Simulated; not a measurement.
# Hf3AlN4: what a guessed cell relaxes into, part 3 of 4

Where does this trial cell of Hf3AlN4 go when cell and atoms are let free?

DFT PBE, scalar-relativistic, plane waves, PAW. The steps go on from the part before.

## 4. Final relaxation

The end of the coarse run is made exact in the group found at a tolerance of 0.06 Å and reduced to its primitive cell.

Contents of input.yaml:

```yaml
crystal:
  lattice:
    - [3.0932743143, 0.0, 0.0]
    - [-1.5466371571, 2.6788541371, 0.0]
    - [0.0, 0.0, 10.8227646421]
  atoms:
    - { symbol: Hf, position: [0.6666666667, 0.3333333333, 0.5] }
    - { symbol: Hf, position: [0.3333333333, 0.6666666667, 0.7534492073] }
    - { symbol: Hf, position: [0.3333333333, 0.6666666667, 0.2465507927] }
    - { symbol: Al, position: [0.6666666667, 0.3333333333, 0.0] }
    - { symbol: "N", position: [0.0, 0.0, 0.6267684243] }
    - { symbol: "N", position: [0.0, 0.0, 0.1153637764] }
    - { symbol: "N", position: [0.0, 0.0, 0.8846362236] }
    - { symbol: "N", position: [0.0, 0.0, 0.3732315757] }
basis:
  ecutwfc: 420
kpoints:
  mp_grid: { grid: [12, 12, 4] }
hamiltonian:
  xc: pbe
scf:
  occupations: { method: gaussian, width: 0.1 }
output:
  forces: true
  stress: true
  eigenvalues: true
relax:
  adjacent_minimum: "off"
  f_tol: 0.01
  max_steps: 80
  cell: { stress_tol: 0.05 }
```

Run with:

```bash
$ dft run input.yaml --threads 1 --pin off --max-ram 2560MiB --backend cpu --events-out ev --progress --plain --runs-dir out
```

What it wrote:

```text
Warning: RAYON_NUM_THREADS=1 ignored (pool sized by the plan → 1); use --threads N
Engine: dft, x86_64-unknown-linux-gnu
Pseudopotentials: kind: paw
Pseudopotential: Hf, paw, valence charge 26, recommended cutoff 420 eV (normal), Hf.paw
Pseudopotential: Al, paw, valence charge 3, recommended cutoff 420 eV (normal), Al.paw
Pseudopotential: N, paw, valence charge 5, recommended cutoff 420 eV (normal), N.paw
Functional definition: PBE
  parameter kappa = 0.804
  parameter beta = 0.06672455060314922
  exchange = pbe_x(kappa = kappa, mu = beta*pi^2/3)
  correlation = pbe_c(beta = beta)
Crystal: 8 atoms, lattice volume = 89.682 Å³
Basis set: ecut = 420 eV, 1753 PW (Γ), exchange–correlation on 48×48×150 points (8 copies of the dense FFT grid, shifted against one another)
Bands: 61, of which v1, the nominal top of the filled ones, is band 51 counted from 1 (50 counted from 0)
Symmetry: 12 space group operations
Space group: P-6m2 (ITA 187), of the structure as read, at distance tolerance 4.5e-5 Å
k-points: 57 of 576 (time reversal used)
Non-local potential: Hf, projectors of the file, l = 0: 3, l = 1: 2, l = 2: 2, l = 3: 3
Non-local potential: Al, projectors of the file, l = 0: 2, l = 1: 2, l = 2: 1
Non-local potential: N, projectors of the file, l = 0: 2, l = 1: 2, l = 2: 1
PAW form: soft (Blöchl's): semilocal exchange-correlation on the pseudo side does not see the compensation charge
PAW one-centre angular grid: Hf, 590 points (default); XC on 64 Gauss nodes
PAW one-centre angular grid: Al, 110 points (default); XC on 64 Gauss nodes
PAW one-centre angular grid: N, 110 points (default); XC on 64 Gauss nodes
Initial density: superposition of atomic densities (neutral atoms: chi_scale 0, normalization atom), corrected by the library's trained network
Initial wavefunctions: pseudopotential atomic-orbital guess
Functional: x = pbe(κ = 0.804, μ = 0.2195149727645171), c = pbe(β = 0.06672455060314922)
SCF iter   1: F=—  HF=-49248.105150 eV  |F-HF|=—  |Δ(HF+E_count)|=         —  Δρ=7.75e-3  dr2=1.75e-1  ethr=1.77e-3  ⟨swp⟩=5.1  Hψ=11086  notcnv=0  defer=31
preconditioner: auto → Kerker (q_TF=auto, 2.783 Å⁻¹)  [metal: Δε(μ)=0.004 eV  Ē_g=17.414 eV  σ=0.100 eV  W_gap=0.02  n_scr=38 (ndim 8)  ℏωp=38.2 eV  f_vac=0.002  D(μ)=2.34/eV (n_scr^D=6)]
SCF iter   2: F=—  HF=-49248.092027 eV  |F-HF|=—  |Δ(HF+E_count)|=   1.31e-2  Δρ=3.60e-3  dr2=5.44e-2  ethr=1.73e-4  ⟨swp⟩=1.0  Hψ=4048  notcnv=0  defer=40
SCF iter   3: F=—  HF=-49248.088758 eV  |F-HF|=—  |Δ(HF+E_count)|=   3.27e-3  Δρ=1.28e-3  dr2=9.45e-3  ethr=5.39e-5  ⟨swp⟩=1.1  Hψ=3231  notcnv=0  defer=40
SCF iter   4: F=—  HF=-49248.087993 eV  |F-HF|=—  |Δ(HF+E_count)|=   7.66e-4  Δρ=7.74e-4  dr2=1.94e-3  ethr=9.36e-6  ⟨swp⟩=2.4  Hψ=5465  notcnv=0  defer=40
SCF iter   5: F=—  HF=-49248.087593 eV  |F-HF|=—  |Δ(HF+E_count)|=   3.99e-4  Δρ=4.42e-4  dr2=9.44e-4  ethr=1.92e-6  ⟨swp⟩=2.0  Hψ=4755  notcnv=0  defer=40
SCF iter   6: F=—  HF=-49248.087443 eV  |F-HF|=—  |Δ(HF+E_count)|=   1.50e-4  Δρ=1.80e-4  dr2=1.15e-4  ethr=9.34e-7  ⟨swp⟩=2.0  Hψ=3671  notcnv=0  defer=40
SCF iter   7: F=—  HF=-49248.087449 eV  |F-HF|=—  |Δ(HF+E_count)|=   5.27e-6  Δρ=1.00e-4  dr2=3.02e-5  ethr=1.14e-7  ⟨swp⟩=2.0  Hψ=6032  notcnv=0  defer=40
SCF iter   8: F=—  HF=-49248.087417 eV  |F-HF|=—  |Δ(HF+E_count)|=   3.17e-5  Δρ=3.71e-5  dr2=4.76e-6  ethr=2.99e-8  ⟨swp⟩=2.0  Hψ=6028  notcnv=0  defer=69
SCF iter   9: F=—  HF=-49248.087414 eV  |F-HF|=—  |Δ(HF+E_count)|=   2.46e-6  Δρ=2.00e-5  dr2=7.00e-7  ethr=4.71e-9  ⟨swp⟩=2.0  Hψ=5195  notcnv=0  defer=70
SCF iter  10: F=—  HF=-49248.087414 eV  |F-HF|=—  |Δ(HF+E_count)|=   7.96e-8  Δρ=1.15e-5  dr2=1.89e-7  ethr=6.94e-10  ⟨swp⟩=2.0  Hψ=6104  notcnv=0  defer=72
SCF iter  11: F=-49248.087414 eV  HF=-49248.087414 eV  |F-HF|=6.79e-9  |Δ(HF+E_count)|=   3.64e-8  Δρ=3.63e-6  dr2=1.17e-8  ethr=9.90e-11  ⟨swp⟩=9.8  Hψ=14787  notcnv=0
SCF 1 converged in 11 iterations: F = -49248.087414 eV  dr2 = 1.17e-8
relax step   1: F+E_penalty+E_count = -49248.08741435 eV  Δ(F+E_penalty+E_count) = +0.000e0 eV  max|allowed force component| = 2.060e-2 eV/Å  Δτ_max = 0.0000 Å  P = -0.267 GPa  Ω = 89.682 Å³  (11 SCF iters, dr2 threshold 1.00e-7 eV, accepted)
Crystal: 8 atoms, lattice volume = 89.631 Å³
Basis set: ecut = 420 eV, 1751 PW (Γ), exchange–correlation on 48×48×150 points (8 copies of the dense FFT grid, shifted against one another)
Initial density: handed on by an earlier stage of this run
Initial wavefunctions: those handed on with the density
iter 1 solved again at ethr=1.41e-6 eV; its pass at ethr=3.10e-3 eV (dr2=1.43e-3 eV) is discarded
SCF iter   1: F=—  HF=-49248.082620 eV  |F-HF|=—  |Δ(HF+E_count)|=         —  Δρ=1.13e-3  dr2=1.49e-3  ethr=1.41e-6  ⟨swp⟩=2.8  Hψ=16030  notcnv=0
preconditioner: auto → Kerker (q_TF=auto, 2.783 Å⁻¹)  [metal: Δε(μ)=0.018 eV  Ē_g=17.422 eV  σ=0.100 eV  W_gap=0.10  n_scr=38 (ndim 8)  ℏωp=38.2 eV  f_vac=0.002  D(μ)=2.28/eV (n_scr^D=6)]
SCF iter   2: F=—  HF=-49248.082490 eV  |F-HF|=—  |Δ(HF+E_count)|=   1.30e-4  Δρ=6.22e-4  dr2=6.00e-4  ethr=1.41e-6  ⟨swp⟩=1.2  Hψ=3499  notcnv=0
SCF iter   3: F=—  HF=-49248.082389 eV  |F-HF|=—  |Δ(HF+E_count)|=   1.01e-4  Δρ=1.82e-4  dr2=1.61e-4  ethr=5.94e-7  ⟨swp⟩=1.5  Hψ=3514  notcnv=0
SCF iter   4: F=—  HF=-49248.082371 eV  |F-HF|=—  |Δ(HF+E_count)|=   1.85e-5  Δρ=9.63e-5  dr2=3.19e-5  ethr=1.60e-7  ⟨swp⟩=2.0  Hψ=3848  notcnv=0
SCF iter   5: F=—  HF=-49248.082367 eV  |F-HF|=—  |Δ(HF+E_count)|=   3.50e-6  Δρ=3.60e-5  dr2=3.05e-6  ethr=3.16e-8  ⟨swp⟩=2.9  Hψ=5750  notcnv=0
SCF iter   6: F=—  HF=-49248.082366 eV  |F-HF|=—  |Δ(HF+E_count)|=   7.66e-7  Δρ=2.02e-5  dr2=9.00e-7  ethr=7.92e-10  ⟨swp⟩=7.1  Hψ=15846  notcnv=0
SCF iter   7: F=-49248.082366 eV  HF=-49248.082366 eV  |F-HF|=1.61e-7  |Δ(HF+E_count)|=   2.44e-7  Δρ=7.74e-6  dr2=1.88e-7  ethr=7.92e-10  ⟨swp⟩=4.2  Hψ=12434  notcnv=0
SCF 2 converged in 7 iterations: F = -49248.082366 eV  dr2 = 1.88e-7
relax step   2: F+E_penalty+E_count = -49248.08236594 eV  Δ(F+E_penalty+E_count) = +5.048e-3 eV  max|allowed force component| = 6.027e-2 eV/Å  Δτ_max = 0.0016 Å  P = -0.088 GPa  Ω = 89.631 Å³  energy of the carried Pulay correction = +1.531e-4 eV  (7 SCF iters, dr2 threshold 8.00e-7 eV, rejected (line search))
Crystal: 8 atoms, lattice volume = 89.577 Å³
iter 1 solved again at ethr=3.99e-7 eV; its pass at ethr=3.10e-3 eV (dr2=4.03e-4 eV) is discarded
SCF iter   1: F=—  HF=-49248.088565 eV  |F-HF|=—  |Δ(HF+E_count)|=         —  Δρ=7.96e-4  dr2=4.29e-4  ethr=3.99e-7  ⟨swp⟩=3.0  Hψ=16204  notcnv=0
preconditioner: auto → Kerker (q_TF=auto, 2.783 Å⁻¹)  [metal: Δε(μ)=0.018 eV  Ē_g=17.422 eV  σ=0.100 eV  W_gap=0.10  n_scr=38 (ndim 8)  ℏωp=38.2 eV  f_vac=0.002  D(μ)=2.29/eV (n_scr^D=6)]
SCF iter   2: F=—  HF=-49248.088512 eV  |F-HF|=—  |Δ(HF+E_count)|=   5.26e-5  Δρ=4.52e-4  dr2=1.60e-4  ethr=3.99e-7  ⟨swp⟩=1.1  Hψ=3491  notcnv=0
SCF iter   3: F=—  HF=-49248.088477 eV  |F-HF|=—  |Δ(HF+E_count)|=   3.45e-5  Δρ=9.55e-5  dr2=2.57e-5  ethr=1.58e-7  ⟨swp⟩=2.5  Hψ=5018  notcnv=0
SCF iter   4: F=—  HF=-49248.088459 eV  |F-HF|=—  |Δ(HF+E_count)|=   1.84e-5  Δρ=4.89e-5  dr2=5.08e-6  ethr=2.55e-8  ⟨swp⟩=2.0  Hψ=4000  notcnv=0
SCF iter   5: F=—  HF=-49248.088463 eV  |F-HF|=—  |Δ(HF+E_count)|=   3.90e-6  Δρ=2.19e-5  dr2=9.51e-7  ethr=5.03e-9  ⟨swp⟩=2.0  Hψ=5537  notcnv=0
SCF iter   6: F=—  HF=-49248.088462 eV  |F-HF|=—  |Δ(HF+E_count)|=   7.35e-7  Δρ=1.05e-5  dr2=4.43e-7  ethr=9.41e-10  ⟨swp⟩=2.0  Hψ=6197  notcnv=0
SCF iter   7: F=—  HF=-49248.088462 eV  |F-HF|=—  |Δ(HF+E_count)|=   2.64e-8  Δρ=4.01e-6  dr2=7.01e-8  ethr=4.38e-10  ⟨swp⟩=1.9  Hψ=3590  notcnv=0
SCF iter   8: F=—  HF=-49248.088462 eV  |F-HF|=—  |Δ(HF+E_count)|=   7.29e-9  Δρ=1.90e-6  dr2=1.06e-8  ethr=6.94e-11  ⟨swp⟩=2.0  Hψ=5433  notcnv=0
SCF iter   9: F=—  HF=-49248.088462 eV  |F-HF|=—  |Δ(HF+E_count)|=   3.52e-9  Δρ=1.29e-6  dr2=2.15e-9  ethr=1.05e-11  ⟨swp⟩=2.0  Hψ=6151  notcnv=0
SCF iter  10: F=—  HF=-49248.088462 eV  |F-HF|=—  |Δ(HF+E_count)|=  3.71e-10  Δρ=4.31e-7  dr2=3.52e-10  ethr=2.13e-12  ⟨swp⟩=2.0  Hψ=5477  notcnv=0
SCF iter  11: F=-49248.088462 eV  HF=-49248.088462 eV  |F-HF|=3.64e-11  |Δ(HF+E_count)|=  2.18e-11  Δρ=1.87e-7  dr2=4.85e-11  ethr=1.00e-12  ⟨swp⟩=4.6  Hψ=12648  notcnv=0
SCF 3 converged in 11 iterations: F = -49248.088462 eV  dr2 = 4.85e-11
relax step   3: F+E_penalty+E_count = -49248.08846214 eV  Δ(F+E_penalty+E_count) = -1.048e-3 eV  max|allowed force component| = 7.575e-3 eV/Å  Δτ_max = 0.0010 Å  P = +0.044 GPa  Ω = 89.577 Å³  energy of the carried Pulay correction = +3.144e-4 eV  (11 SCF iters, accepted)
Initial wavefunctions: pseudopotential atomic-orbital guess (no wavefunctions were taken with the density)
iter 1 solved again at ethr=7.65e-8 eV; its pass at ethr=3.10e-3 eV (dr2=7.73e-5 eV) is discarded
SCF iter   1: F=—  HF=-49248.088193 eV  |F-HF|=—  |Δ(HF+E_count)|=         —  Δρ=1.21e-5  dr2=1.34e-8  ethr=7.65e-8  ⟨swp⟩=3.1  Hψ=20342  notcnv=0
eigensolver tolerance schedule: the retry pair's looser diagonalisation over-reported the residual by 5764.40 of it (diagonalisation noise at 0.17 of the residual, at the tolerance the schedule requests for it); recorded, not acted on — ethr = c·dr2/N_el stays at c = 1.0e-1
preconditioner: auto → Kerker (q_TF=auto, 2.783 Å⁻¹)  [metal: Δε(μ)=0.017 eV  Ē_g=17.423 eV  σ=0.100 eV  W_gap=0.10  n_scr=38 (ndim 8)  ℏωp=38.2 eV  f_vac=0.002  D(μ)=2.29/eV (n_scr^D=6)]
SCF iter   2: F=—  HF=-49248.088178 eV  |F-HF|=—  |Δ(HF+E_count)|=   1.54e-5  Δρ=6.76e-6  dr2=4.95e-9  ethr=1.33e-11  ⟨swp⟩=3.7  Hψ=9307  notcnv=0
SCF iter   3: F=—  HF=-49248.088178 eV  |F-HF|=—  |Δ(HF+E_count)|=   1.54e-8  Δρ=3.15e-6  dr2=9.72e-10  ethr=4.90e-12  ⟨swp⟩=2.0  Hψ=5674  notcnv=0
SCF iter   4: F=-49248.088178 eV  HF=-49248.088178 eV  |F-HF|=0.00e0  |Δ(HF+E_count)|=   4.53e-9  Δρ=1.97e-7  dr2=2.26e-11  ethr=1.00e-12  ⟨swp⟩=4.9  Hψ=16232  notcnv=0
SCF 4 converged in 4 iterations: F = -49248.088178 eV  dr2 = 2.26e-11
relax step   4: F+E_penalty+E_count = -49248.08817782 eV  Δ(F+E_penalty+E_count) = +2.843e-4 eV  max|allowed force component| = 7.533e-3 eV/Å  Δτ_max = 0.0000 Å  P = +0.039 GPa  Ω = 89.577 Å³  stress off target by 4.63e-2 GPa  SCF on the basis re-selected at this cell (its energy is not comparable with the rows above)  (4 SCF iters)
basis re-selected at this cell: Δ(F+E_penalty+E_count) = +2.843e-4 eV, ΔP = -0.004 GPa vs the last step (what re-selecting the basis moved, of the pressure what is left beyond the Pulay correction that the steps carried, after the strain that the cell walked since its last selection, with what the two solves' SCF thresholds leave and, on support functions, any second-order correction that the steps lacked; it is no measure of the basis error at this ecutwfc). This SCF's stress stands 4.63e-2 GPa from its target on what of the cell is left free (relax.cell.stress_tol is 5.00e-2 GPa) and its largest allowed force component is 7.53e-3 eV/Å (relax.f_tol is 1.00e-2 eV/Å): within both
SCF converged after 4 iterations
Free energy (F): -49248.088178 eV
Harris-Foulkes:  -49248.088178 eV  (|F-HF|=0.00e0)
Internal energy: -49248.076711 eV  (E = F + TS)
E sigma→0 (E₀):  -49248.082445 eV
Entropy (-TS):   -0.011467 eV (-1.433 meV/atom)
Fermi energy:    20.329831 eV
--- Per-component energies (eV) ---
  E_band       = 377.141379
  E_kinetic    = 1826.703448
  E_local      = -20887.569805  (includes V_loc(G=0)·N_el)
  E_nonlocal   = -3541.367839
  E_hartree    = 9965.705155
  E_xc         = -1186.201110
  E_vxc        = -1141.873736  (∫ρ·V_xc dr)
  E_paw        = -21758.579210  (= ΣΔE_a)
  E_vpaw       = 4189.838401  (= ΣTr[D̂ρ^β])
  E_aug_tail   = 0.000375  (compensation charges beyond the density's cutoff)
  E_ewald      = -13666.767727
  E_smearing   = -0.011467  (= −TS)
  E_closure    = -0.000000  (closes the sum)
  Σ components = -49248.088178   (vs F -49248.088178, Δ=0.00e0)
--- Forces (eV/Å), atoms counted from 1 ---
  atom   1  Hf    -0.00000000    -0.00000000     0.00000000
  atom   2  Hf     0.00000000     0.00000000     0.00753304
  atom   3  Hf     0.00000000     0.00000000    -0.00753304
  atom   4  Al    -0.00000000    -0.00000000     0.00000000
  atom   5  N     -0.00000000    -0.00000000    -0.00614239
  atom   6  N      0.00000000     0.00000000    -0.00623617
  atom   7  N      0.00000000     0.00000000     0.00623617
  atom   8  N     -0.00000000    -0.00000000     0.00614239
  max |Σ_I F_I| component: 4.72e-16 eV/Å
--- Stress (GPa, compression-positive) ---
        0.046338      -0.000000       0.000000
       -0.000000       0.046338       0.000000
        0.000000       0.000000       0.025452
  P = ⅓ Tr σ = 0.0394 GPa (0.394 kbar)
--- Band table (eV; the first three rows and the last of 57) ---
  k-point 0: bands = ["-41.8386", "-41.7638", "-41.7601", "-11.0778", "-10.7455", "-10.4589", "-10.2046", "-10.2046", "-10.1108", "-10.1108", "-10.1070", "-10.1070", "3.1117", "4.2708", "4.4084", "5.9602", "8.2381", "8.2462", "8.2510", "8.2510", "8.2924", "8.2924", "8.3092", "8.3241", "8.3327", "8.3364", "8.3364", "8.3435", "8.3435", "8.3629", "8.3724", "8.3724", "8.3765", "8.3765", "8.3954", "8.4365", "8.4365", "11.7731", "14.4926", "14.5718", "15.9728", "15.9728", "16.4665", "16.4665", "16.9875", "16.9875", "17.6715", "17.6715", "18.8149", "19.9948", "21.4311", "21.8432", "21.8432", "22.3881", "22.5134", "23.0015", "23.0015", "23.2103", "23.2631", "23.8512", "23.8512"]
  k-point 1: bands = ["-41.8386", "-41.7638", "-41.7601", "-11.0783", "-10.7441", "-10.4598", "-10.2046", "-10.2046", "-10.1108", "-10.1108", "-10.1069", "-10.1069", "3.1869", "3.8614", "4.8790", "5.8077", "8.2398", "8.2461", "8.2510", "8.2510", "8.2925", "8.2925", "8.3093", "8.3226", "8.3363", "8.3363", "8.3376", "8.3436", "8.3436", "8.3629", "8.3725", "8.3725", "8.3764", "8.3764", "8.3865", "8.4365", "8.4365", "12.0001", "13.4891", "15.6791", "15.9796", "15.9796", "16.4267", "16.4267", "17.0737", "17.0737", "17.6094", "17.6094", "18.0612", "20.6117", "21.5162", "21.9128", "21.9128", "22.1312", "22.5746", "22.6362", "22.9798", "22.9798", "23.6404", "23.6404", "24.0328"]
  k-point 2: bands = ["-41.8386", "-41.7638", "-41.7601", "-11.0789", "-10.7428", "-10.4607", "-10.2046", "-10.2046", "-10.1108", "-10.1108", "-10.1069", "-10.1069", "3.3272", "3.5851", "5.3351", "5.4713", "8.2415", "8.2460", "8.2510", "8.2510", "8.2925", "8.2925", "8.3095", "8.3216", "8.3361", "8.3361", "8.3437", "8.3437", "8.3437", "8.3629", "8.3726", "8.3726", "8.3760", "8.3763", "8.3763", "8.4365", "8.4365", "12.6077", "12.6191", "15.9864", "15.9864", "16.3919", "16.3919", "16.8020", "16.9617", "17.1756", "17.1756", "17.5256", "17.5256", "21.1643", "21.6212", "21.8755", "21.9907", "21.9907", "22.2437", "22.6448", "22.9572", "22.9572", "23.4760", "23.4760", "24.6631"]
  k-point 56: bands = ["-41.7669", "-41.6964", "-41.6964", "-10.9567", "-10.8418", "-10.7874", "-10.7823", "-10.7196", "-10.6858", "-10.5063", "-10.4693", "-10.4410", "5.0114", "5.2971", "5.4403", "6.1753", "8.2602", "8.2667", "8.2969", "8.2986", "8.3013", "8.3225", "8.3300", "8.3337", "8.3363", "8.3381", "8.3418", "8.3660", "8.3687", "8.3689", "8.3704", "8.3723", "8.3758", "8.4047", "8.4048", "8.4552", "8.4575", "12.8395", "13.2402", "13.4613", "14.4439", "14.5163", "14.6544", "14.8005", "14.8222", "15.4289", "16.3106", "16.3675", "17.8188", "20.8479", "20.8724", "20.9596", "23.3586", "23.7736", "24.2649", "24.5296", "24.7659", "25.5347", "25.8092", "26.2578", "26.4082"]
--- Relaxed structure (3 steps of the walk, 2 accepted, 1 SCFs on fresh bases) ---
  F+E_penalty+E_count = -49248.08817782 eV   max|allowed force component| = 7.533e-3 eV/Å   (the final SCF, on the basis selected at the relaxed cell)
  cell:  # Å, volume = 89.5767 Å³
    - [3.094777213504407, -2.8881561716368322e-11, 8.867090301680246e-31]
    - [-1.5473886067271914, 2.680155685962475, -8.226026166438929e-20]
    - [9.313368564497213e-34, -3.3233741212847715e-19, 10.799545714701335]
  atoms:
    - { symbol: Hf, position: [0.6666666666666665, 0.33333333333333326, 0.5] }
    - { symbol: Hf, position: [0.33333333333333326, 0.6666666666666666, 0.7533817848339031] }
    - { symbol: Hf, position: [0.33333333333333326, 0.6666666666666666, 0.2466182151660969] }
    - { symbol: Al, position: [0.6666666666666665, 0.33333333333333326, 4.2129717533470784e-35] }
    - { symbol: N, position: [-3.4378941067589886e-21, -6.8757882136292e-21, 0.6266764483325512] }
    - { symbol: N, position: [2.0845192842255604e-21, 4.1690385685186336e-21, 0.11541954474884339] }
    - { symbol: N, position: [-2.084519284225653e-21, -4.169038568518593e-21, 0.8845804552511567] }
    - { symbol: N, position: [3.4378941067589555e-21, 6.875788213628965e-21, 0.3733235516674488] }
```

Wall time 2.4 min (1 thread of Intel Xeon Platinum 8259CL at 2.50GHz (Skylake/Cascade Lake), shared host); peak memory 0.58 GiB.

The steps of the relaxation:

| step | energy from step 1 (eV/cell) | largest force component (eV/Å) | pressure (GPa) | volume (Å³) |
| --- | --- | --- | --- | --- |
| 1 | 0.0000 | 0.0206 | -0.27 | 89.68 |
| 2 | 0.0050 | 0.0603 | -0.09 | 89.63 |
| 3 | -0.0010 | 0.0076 | 0.04 | 89.58 |
| 4 | -0.0008 | 0.0075 | 0.04 | 89.58 |

Step 1 is the start. Step 4 repeats the geometry before it on a plane-wave basis chosen anew for that cell, so its energy need not be comparable with the rows above. Step 2 was tried and not accepted.

|  | before | after | change |
| --- | --- | --- | --- |
| a (Å) | 3.093 | 3.095 | 0.0 % |
| b (Å) | 3.093 | 3.095 | 0.0 % |
| c (Å) | 10.823 | 10.800 | -0.2 % |
| volume (Å³/atom) | 11.21 | 11.20 | -0.1 % |
| shortest distance (Å) | 2.179 | 2.179 | 0.0 % |
| space group (0.01 Å) | P-6m2 | P-6m2 | same |

Forces and stress were held to the start's 12 operations: a distortion of lower symmetry was not tested.

(Part 3 of 4 ends here.)
